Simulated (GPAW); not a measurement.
The system is Ti3S2.

```
Ti S
1.0
     2.71311    1.56642    3.23762
    -2.71311    1.56642    3.23762
     0.00000   -3.13283    3.23762
Ti S
3 2
Direct
  0.00000 0.33565 0.66434
  0.66434 0.00000 0.33565
  0.33565 0.66434 0.00000
  0.16784 0.16784 0.16784
  0.83216 0.83216 0.83216
```

The cell comes from a database or a generator and needn't be the stable form of this composition.

```yaml
Program: GPAW 26.7.0
Task: relaxation of cell and atoms
Functional: PBEsol
Dispersion: D3(BJ)
Potentials_or_basis: PAW data sets generated in the run's folder for this functional
Cutoff: 600 eV
Basis: pw
k_mesh: 5 × 5 × 5
Occupations: fermi-dirac, width 0.05 eV
Spin: no spin polarisation
```

At the start: pressure -9.2 GPa; volume 16.51 Å³/atom.

Where does the relaxation end?

Over 14 steps the energy falls by 30.5 meV/atom and the volume is 15.36 Å³/atom (-7.0 %); space group R32 (No. 155, to 0.05 Å).

Step by step:
```tsv
step	energy change (eV)	largest force (eV/Å)	pressure (GPa)	volume (Å³)
1	0.0000	0.0430	-9.19	82.56
2	-0.0343	0.0352	-8.25	81.89
3	-0.1444	0.1520	0.77	76.69
4	-0.1477	0.1137	-0.11	77.09
5	-0.1488	0.0821	-0.29	77.16
6	-0.1510	0.0895	-0.43	77.12
7	-0.1512	0.0777	-0.24	76.97
8	-0.1513	0.0478	0.02	76.80
9	-0.1513	0.0260	0.12	76.74
10	-0.1515	0.0283	0.09	76.75
11	-0.1517	0.0415	0.01	76.79
12	-0.1522	0.0451	-0.08	76.83
13	-0.1523	0.0330	-0.13	76.84
14	-0.1524	0.0121	-0.09	76.81
```

Final structure:
```yaml
crystal:
  lattice:
    - [2.63994, 1.52417, 3.18160]
    - [-2.63994, 1.52417, 3.18160]
    - [0.00000, -3.04834, 3.18160]
  atoms:
    - { symbol: Ti, position: [0.00000, 0.33888, 0.66112] }
    - { symbol: Ti, position: [0.66112, 0.00000, 0.33888] }
    - { symbol: Ti, position: [0.33888, 0.66112, 0.00000] }
    - { symbol: S, position: [0.16631, 0.16631, 0.16631] }
    - { symbol: S, position: [0.83369, 0.83369, 0.83369] }
```

Caveat: the real-space grid changes only in steps as the cell moves; pairwise dispersion overbinds metals, which lowers pressure and volume.

Timing: the PBEsol+D3(BJ) cell relaxation behind this (5 atoms in its input) took 3.5 min of wall time on one thread of AMD EPYC 9R45 (Zen 5). The host was shared with other jobs, which can slow a run.
